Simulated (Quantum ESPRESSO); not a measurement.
**IrRu under changes of volume**

One of the cells (13.924 Å³/atom); the others are scaled copies at fixed shape and fractional positions:

```
Ir Ru
1.0
     2.72491    0.00000    0.00000
    -1.36246    2.35984    0.00000
     0.00000    0.00000    4.33070
Ir Ru
1 1
Cartesian
  0.0000 0.0000 2.1653
  1.3625 0.7866 0.0000
```

The cell comes from a database or a generator and needn't be the stable form of this composition.

| Property | Result |
| --- | --- |
| Program | Quantum ESPRESSO 7.5 |
| Functional | LDA |
| Potentials or basis | GBRV 1.5 LDA |
| Cutoff | 612 eV |
| Density cutoff | 4898 eV |
| k mesh | 11 × 11 × 6 |
| Occupations | fermi-dirac, width 0.05 eV |
| Spin | no spin polarisation |

| volume (Å³/atom) | energy over the lowest point (meV/atom) | pressure (GPa) |
| --- | --- | --- |
| 13.089 | 13.11 | 12.0 |
| 13.367 | 0.00 | 3.0 |
| 13.645 | 1.51 | -4.9 |
| 13.924 | 16.00 | -11.9 |
| 14.202 | ? | ? |
| 14.481 | 77.96 | -23.5 |
| 14.759 | 122.90 | -28.3 |

Problem. What does the run at 14.202 Å³/atom give?

Solution. Energy over the lowest point 41.91 meV/atom; pressure -18.0 GPa.

Worked out: A Birch-Murnaghan fit of order 3 (a polynomial in V^(-2/3)) to the other rows has its minimum at 13.47 Å³/atom with B0 = V·E''(V) = 388 GPa and B' = 4.9 at fixed shape and positions, which overstates the stiffness. It gives 41.86 meV/atom at 14.202 Å³/atom, against the run's 41.91, and -dE/dV = -17.9 GPa, against -18.0.

Energies are extrapolated to zero smearing.

Run times: 7 timed runs behind this (LDA single point; inputs of 2 atoms) needed 13 to 19 s of wall time each (median 15 s), on 2 MPI ranks of Intel Xeon Platinum 8488C (Sapphire Rapids). Launch command: `OMP_NUM_THREADS=1 mpirun -n 2 pw.x -nk 2 -in pw.in > pw.out`. The hosts were shared, so the times are rough.
